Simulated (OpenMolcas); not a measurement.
# Pt³⁺ among point charges: CASSCF and CASPT2 levels and susceptibility

How does a field of 4 point charges split the states of Pt³⁺, and what χT follows?

Method: state-averaged CASSCF and CASPT2, spin-orbit coupling by RASSI with atomic mean-field integrals. Code: OpenMolcas 26.06.

## (1) The system

- Species: Pt³⁺ (platinum, Z = 78, 75 electrons)
- Basis: ANO-RCC-VDZP [7s6p4d2f], 59 functions
- Scalar Hamiltonian: DKH2, point nucleus
- Inactive shells: 1s 2s 2p 3s 3p 3d 4s 4p 4d 4f 5s 5p
- Active space: 7 electrons in 5 orbitals (5d)
- Some configurations of this space: 5d⁷
- Orbitals: optimised for each spin and parity, averaged over all roots

Outer shells as boxes (Hund's rule):

5d7
```
5d [↑↓][↑↓][↑ ][↑ ][↑ ]
```

The ion sits among 4 point charges of -2 e arranged as a tetrahedron (Td), 1.99 Å from the ion.

The work runs as a chain of OpenMolcas steps in one folder; each step below is one input file. Labels, J, g values, rates, χT and fits are worked out afterwards by a script from the matrices that RASSI stores.

## (2) One- and two-electron integrals

a.inp reads:

```
&GATEWAY
Coord
1

Pt 0.0 0.0 0.0
Basis=ANO-RCC-VDZP
Group=NoSym
NoMove
AngMom=0.0 0.0 0.0
AMFI
XField
4 Angstrom 0
1.148927 1.148927 1.148927 -2.000000
1.148927 -1.148927 -1.148927 -2.000000
-1.148927 1.148927 -1.148927 -2.000000
-1.148927 -1.148927 1.148927 -2.000000
&SEWARD
```

On the command line:

```console
> OMP_NUM_THREADS=1 MOLCAS_MEM=1689 MOLCAS_PROJECT=a pymolcas a.inp > a.log
```

Log:

```text
Basis set label: PT.ANO-RCC...7S6P4D2F.

      Electronic valence basis set:
      ------------------
      Associated Effective Charge  78.000000 au
      Associated Actual Charge     78.000000 au
      Nuclear Model: Point charge

      Shell  nPrim  nBasis  Cartesian Spherical Contaminant
         s      24       7        X
         p      21       6        X
         d      15       4                 X
         f      11       2                 X
                  Relativistic Douglas-Kroll-Hess integrals:
                    - DKH order of Hamiltonian: 2
                    - DKH order of Properties : 0
                  Atomic mean-field integrals
```

## (3) Reference wave functions, quartets, 10 roots

a.inp reads:

```
&RASSCF
FileOrb=start.orb
Symmetry=1
Spin=4
nActEl=7 0 0
Inactive=34
Ras2=5
CIRoot=10 10 1
SDav=10
CIMx=300
Iter=120 100
PrWF=0.3
OrbListing=Nothing
MaxOrb=0
>>> COPY $Project.JobIph JOB001
```

start.orb holds the contracted functions of the basis, ordered by shell, or the orbitals of the step before.

Log, cut to the lines that bear on the results:

```text
[...]
      Number of active orbitals                  5
[...]
      Spin quantum number                      1.5
[...]
      Active orbitals                            5
[...]
      Number of CSFs                            10
      Number of root(s) required                10
[...]
      Convergence after  9 iterations
[...]
      Natural orbitals and occupation numbers for root  1
      sym 1:   2.000000   1.000000   2.000000   1.000000   1.000000
      Natural orbitals and occupation numbers for root  2
      sym 1:   1.708846   1.000000   1.708846   1.291154   1.291154
      Natural orbitals and occupation numbers for root  3
      sym 1:   1.331048   1.668952   1.668952   1.000000   1.331048
::    RASSCF root number  1 Total energy: -18400.37048865
::    RASSCF root number  2 Total energy: -18400.35312563
::    RASSCF root number  3 Total energy: -18400.35312563
[...]
::    RASSCF root number  7 Total energy: -18400.34056818
::    RASSCF root number  8 Total energy: -18400.28925414
::    RASSCF root number  9 Total energy: -18400.28925414
::    RASSCF root number 10 Total energy: -18400.28925414
```

## (4) Reference wave functions, doublets, 40 roots

a.inp reads:

```
&RASSCF
FileOrb=start.orb
Symmetry=1
Spin=2
nActEl=7 0 0
Inactive=34
Ras2=5
CIRoot=40 40 1
SDav=40
CIMx=300
Iter=120 100
PrWF=0.3
OrbListing=Nothing
MaxOrb=0
>>> COPY $Project.JobIph JOB002
```

Log, cut to the lines that bear on the results:

```text
[...]
      Number of active orbitals                  5
[...]
      Spin quantum number                      0.5
[...]
      Active orbitals                            5
[...]
      Number of CSFs                            40
      Number of root(s) required                40
[...]
      Convergence after  7 iterations
[...]
      Natural orbitals and occupation numbers for root  1
      sym 1:   1.913302   1.034360   1.126362   1.034986   1.890990
      Natural orbitals and occupation numbers for root  2
      sym 1:   1.890990   1.095486   1.004110   1.096112   1.913302
      Natural orbitals and occupation numbers for root  3
      sym 1:   1.835067   1.052565   1.133011   1.080589   1.898769
::    RASSCF root number  1 Total energy: -18400.29550664
::    RASSCF root number  2 Total energy: -18400.29550664
::    RASSCF root number  3 Total energy: -18400.29476076
[...]
::    RASSCF root number 27 Total energy: -18400.24185127
::    RASSCF root number 28 Total energy: -18400.24185127
::    RASSCF root number 29 Total energy: -18400.21005042
::    RASSCF root number 30 Total energy: -18400.20629334
```

## (5) RASSI: spin-orbit coupling between the states

a.inp reads:

```
&RASSI
NrOfJobIphs=2 10 40
1 2 3 4 5 6 7 8 9 10
1 2 3 4 5 6 7 8 9 10 11 12 13 14 15 16 17 18 19 20 21 22 23 24 25 26 27
28 29 30 31 32 33 34 35 36 37 38 39 40
IphNames
JOB001
JOB002
EJob
SpinOrbit
DIPRint=1.0
SOCoupling=1000.0
Subsets=2
Property=9
'ANGMOM' 1 'ANGMOM' 2 'ANGMOM' 3 'MLTPL  1' 1 'MLTPL  1' 2 'MLTPL  1' 3
'AMFI' 1 'AMFI' 2 'AMFI' 3
SOProperty=3
'ANGMOM' 1 'ANGMOM' 2 'ANGMOM' 3
```

On the command line:

```console
> OMP_NUM_THREADS=1 MOLCAS_MEM=1689 MOLCAS_PROJECT=a pymolcas a.inp > a.log
```

Log:

```text
SPIN-FREE ENERGIES:
  (Shifted by EMIN (a.u.) =     -18400.3704886528)

 SF State       Relative EMIN(au)   Rel lowest level(eV)    D:o, cm**(-1)      L_eff

     1             0.0000000000        0.0000000000              0.0000         3.0
     2             0.0173630270        0.4724720333           3810.7439         3.0
     3             0.0173630270        0.4724720333           3810.7439         3.0
     4             0.0173630270        0.4724720333           3810.7439         3.0
     5             0.0299204698        0.8141774591           6566.7841         2.9
     6             0.0299204698        0.8141774591           6566.7841         2.9
     7             0.0299204698        0.8141774591           6566.7841         2.9
    11             0.0749820144        2.0403645559          16456.6500         4.0
    12             0.0749820144        2.0403645559          16456.6500         4.0
    13             0.0757278929        2.0606609431          16620.3514         4.0
    14             0.0757278929        2.0606609431          16620.3514         4.0
    15             0.0757278929        2.0606609431          16620.3514         4.0
    10             0.0812345098        2.2105036225          17828.9141         1.0
     8             0.0812345098        2.2105036225          17828.9141         1.0
     9             0.0812345098        2.2105036225          17828.9141         1.0
    16             0.0815949851        2.2203126540          17908.0293         4.0
    17             0.0861687717        2.3447717304          18911.8594         3.8
    18             0.0861687717        2.3447717304          18911.8594         3.8
    19             0.0861687717        2.3447717304          18911.8594         3.8
    20             0.0988185834        2.6889906411          21688.1722         4.0
    21             0.0988185834        2.6889906411          21688.1722         4.0
    22             0.0988185834        2.6889906411          21688.1722         4.0
    23             0.0988726776        2.6904626199          21700.0445         4.5
    24             0.0988726776        2.6904626199          21700.0445         4.5
    25             0.0988726776        2.6904626199          21700.0445         4.5
    26             0.1056501329        2.8748865743          23187.5240         3.9
    27             0.1056501329        2.8748865743          23187.5240         3.9
    28             0.1099928561        2.9930580913          24140.6415         3.2
    29             0.1099928561        2.9930580913          24140.6415         3.2
    30             0.1099928561        2.9930580913          24140.6415         3.2
    31             0.1142120881        3.1078692442          25066.6559         4.7
    32             0.1142120881        3.1078692442          25066.6559         4.7
    33             0.1142120881        3.1078692442          25066.6559         4.7
    34             0.1192410935        3.2447154524          26170.3950         2.9
    35             0.1192410935        3.2447154524          26170.3950         2.9
    36             0.1192410935        3.2447154524          26170.3950         2.9
    37             0.1286373795        3.5004014200          28232.6415         3.5
    38             0.1286373795        3.5004014200          28232.6415         3.5
    39             0.1604382372        4.3657468417          35212.1230         3.0
    40             0.1641953081        4.4679819479          36036.7047         3.0
Eigenvalues of complex Hamiltonian:
   -----------------------------------
  (Shifted by EMIN (a.u.) =     -18400.3704886528)

 SO State       Relative EMIN(au)   Rel lowest level(eV)    D:o, cm**(-1)     J-value

     1            -0.0374176321        0.0000000002              0.0000         3.2
     2            -0.0374176321        0.0000000000              0.0000         3.8
     3            -0.0374176321        0.0000000000              0.0000         3.8
     4            -0.0374176321        0.0000000002              0.0000         3.2
     5            -0.0279110050        0.2586885025           2086.4635         3.2
     6            -0.0279110050        0.2586885024           2086.4635         3.9
     7            -0.0279110050        0.2586885024           2086.4635         3.9
     8            -0.0279110050        0.2586885025           2086.4635         3.2
     9            -0.0245778675        0.3493877942           2818.0026         3.5
    10            -0.0245778675        0.3493877942           2818.0026         3.5
    11             0.0120493220        1.3460643948          10856.7415         2.3
    12             0.0120493220        1.3460643947          10856.7415         2.6
    13             0.0120493220        1.3460643947          10856.7415         2.6
    14             0.0120493220        1.3460643948          10856.7415         2.3
    15             0.0153529937        1.4359618804          11581.8136         2.8
    16             0.0153529937        1.4359618804          11581.8136         2.8
    17             0.0160330616        1.4544674729          11731.0713         2.7
    18             0.0160330616        1.4544674729          11731.0713         2.7
    19             0.0255938440        1.7146296135          13829.4205         2.0
    20             0.0255938440        1.7146296137          13829.4205         2.2
    21             0.0255938440        1.7146296135          13829.4205         2.0
    22             0.0255938440        1.7146296137          13829.4205         2.2
    23             0.0264334931        1.7374776293          14013.7022         2.0
    24             0.0264334931        1.7374776293          14013.7022         2.0
    25             0.0288490027        1.8032069956          14543.8453         1.8
    26             0.0288490027        1.8032069956          14543.8453         1.8
    27             0.0288490027        1.8032069958          14543.8453         1.3
    28             0.0288490027        1.8032069958          14543.8453         1.3
    29             0.0537078342        2.4796502603          19999.7281         1.5
    30             0.0537078342        2.4796502603          19999.7281         1.5
    31             0.0537078342        2.4796502605          19999.7281         1.1
    32             0.0537078342        2.4796502605          19999.7281         1.0
    33             0.0556107682        2.5314317330          20417.3739         3.5
    34             0.0556107682        2.5314317330          20417.3739         3.5
    35             0.0573399326        2.5784846927          20796.8816         3.3
    36             0.0573399326        2.5784846927          20796.8816         3.3
    37             0.0573399326        2.5784846930          20796.8816         3.2
    38             0.0573399326        2.5784846930          20796.8816         3.2
    39             0.0605066948        2.6646566838          21491.9056         2.4
    40             0.0605066948        2.6646566838          21491.9056         2.4
    41             0.0605066948        2.6646566837          21491.9056         2.5
Weights of the five most important spin-orbit-free states for each spin-orbit state.

 SO State  Total energy (au)           Spin-free states, spin, and weights
 -------------------------------------------------------------------------------------------------------
    1        -0.037418       1 1.5  0.4855    2 1.5  0.1303    3 1.5  0.1250    4 1.5  0.0846   19 0.5  0.0435
    2        -0.037418       1 1.5  0.4855    4 1.5  0.1383    3 1.5  0.1013    2 1.5  0.1003   18 0.5  0.0464
    3        -0.037418       1 1.5  0.4855    4 1.5  0.1416    3 1.5  0.1001    2 1.5  0.0982   18 0.5  0.0477
    4        -0.037418       1 1.5  0.4855    3 1.5  0.1268    2 1.5  0.1243    4 1.5  0.0887   19 0.5  0.0456
    5        -0.027911       3 1.5  0.2069    2 1.5  0.1708    7 1.5  0.1313    4 1.5  0.1275    5 1.5  0.0997
    6        -0.027911       4 1.5  0.2093    2 1.5  0.1660    3 1.5  0.1299    6 1.5  0.1238    5 1.5  0.1145
    7        -0.027911       4 1.5  0.2117    2 1.5  0.1631    3 1.5  0.1303    6 1.5  0.1209    5 1.5  0.1102
    8        -0.027911       3 1.5  0.2065    2 1.5  0.1737    4 1.5  0.1250    7 1.5  0.1240    5 1.5  0.1040
    9        -0.024578       6 1.5  0.1963    5 1.5  0.1963    7 1.5  0.1963   16 0.5  0.0885    2 1.5  0.0717
   10        -0.024578       6 1.5  0.1963    5 1.5  0.1963    7 1.5  0.1963   16 0.5  0.0885    2 1.5  0.0717
   11         0.012049       1 1.5  0.3196    6 1.5  0.1217    5 1.5  0.0992    4 1.5  0.0988    2 1.5  0.0670
   12         0.012049       1 1.5  0.3196    7 1.5  0.1247    5 1.5  0.0939    3 1.5  0.0889    2 1.5  0.0829
```

These steps: 12 s of run time, 1 thread of Arm Neoverse V1, shared host.

Spin-free states, with their symmetry labels:

```tsv
state	degeneracy	E (cm-1)	free-ion L (%)
4A2	1	0	F (100)
4T2	3	3811	F (100)
4T1	3	6567	F (98)
2E	2	16457	G (80)
2T1	3	16620	G (73)
4T1	3	17829	P (98)
2A1	1	17908	G (100)
2T2	3	18912	G (92)
2T1	3	21688	H (55)
2T2	3	21700	H (79)
2E	2	23188	H (56)
2T1	3	24141	P (55)
2T1	3	25067	H (85)
2T2	3	26170	D (73)
2E	2	28233	D (50)
2A2	1	35212	F (100)
2T2	3	36037	F (98)
2T1	3	36951	F (97)
2E	2	54804	D (100)
2T2	3	55336	D (98)
```

With spin-orbit coupling:

```json
{"E (cm-1)": "0.0", "Degeneracy": "4", "Label": "Γ8", "2S+1": "4", "g": ""}
{"E (cm-1)": "2086", "Degeneracy": "4", "Label": "Γ8", "2S+1": "4", "g": ""}
{"E (cm-1)": "2818", "Degeneracy": "2", "Label": "Γ6", "2S+1": "4", "g": "4.38 4.38 4.38"}
{"E (cm-1)": "10857", "Degeneracy": "4", "Label": "Γ8", "2S+1": "4", "g": ""}
{"E (cm-1)": "11582", "Degeneracy": "2", "Label": "Γ6", "2S+1": "4", "g": "2.55 2.55 2.55"}
{"E (cm-1)": "11731", "Degeneracy": "2", "Label": "Γ7", "2S+1": "4", "g": "3.86 3.86 3.86"}
{"E (cm-1)": "13829", "Degeneracy": "4", "Label": "Γ8", "2S+1": "4", "g": ""}
{"E (cm-1)": "14014", "Degeneracy": "2", "Label": "Γ7", "2S+1": "4", "g": "2.00 2.00 2.00"}
{"E (cm-1)": "14544", "Degeneracy": "4", "Label": "Γ8", "2S+1": "4", "g": ""}
{"E (cm-1)": "20000", "Degeneracy": "4", "Label": "Γ8", "2S+1": "4", "g": ""}
{"E (cm-1)": "20417", "Degeneracy": "2", "Label": "Γ6", "2S+1": "2", "g": "3.71 3.71 3.71"}
{"E (cm-1)": "20797", "Degeneracy": "4", "Label": "Γ8", "2S+1": "2", "g": ""}
{"E (cm-1)": "21492", "Degeneracy": "4", "Label": "Γ8", "2S+1": "4", "g": ""}
{"E (cm-1)": "22969", "Degeneracy": "2", "Label": "Γ7", "2S+1": "4", "g": "2.48 2.48 2.48"}
{"E (cm-1)": "23143", "Degeneracy": "4", "Label": "Γ8", "2S+1": "2", "g": ""}
{"E (cm-1)": "25639", "Degeneracy": "2", "Label": "Γ6", "2S+1": "4", "g": "2.02 2.02 2.02"}
{"E (cm-1)": "27516", "Degeneracy": "4", "Label": "Γ8", "2S+1": "2", "g": ""}
{"E (cm-1)": "28034", "Degeneracy": "2", "Label": "Γ7", "2S+1": "2", "g": "3.81 3.81 3.81"}
{"E (cm-1)": "28650", "Degeneracy": "2", "Label": "Γ6", "2S+1": "2", "g": "2.69 2.69 2.69"}
{"E (cm-1)": "29204", "Degeneracy": "4", "Label": "Γ8", "2S+1": "2", "g": ""}
{"E (cm-1)": "29415", "Degeneracy": "4", "Label": "Γ8", "2S+1": "2", "g": ""}
{"E (cm-1)": "29614", "Degeneracy": "2", "Label": "Γ7", "2S+1": "2", "g": "2.26 2.26 2.26"}
{"E (cm-1)": "30580", "Degeneracy": "2", "Label": "Γ6", "2S+1": "2", "g": "2.90 2.90 2.90"}
{"E (cm-1)": "34087", "Degeneracy": "4", "Label": "Γ8", "2S+1": "4", "g": ""}
```

Principal g values are given for doublets only; a zero marks a field direction without first-order Zeeman splitting.

Powder χT (cm³ K/mol): 3.94 at 2 K, 3.94 at 5 K, 3.94 at 10 K, 3.95 at 20 K, 3.97 at 50 K, 4.01 at 100 K, 4.06 at 150 K, 4.10 at 200 K, 4.14 at 250 K, 4.18 at 300 K.

[end of part 1 of 2]
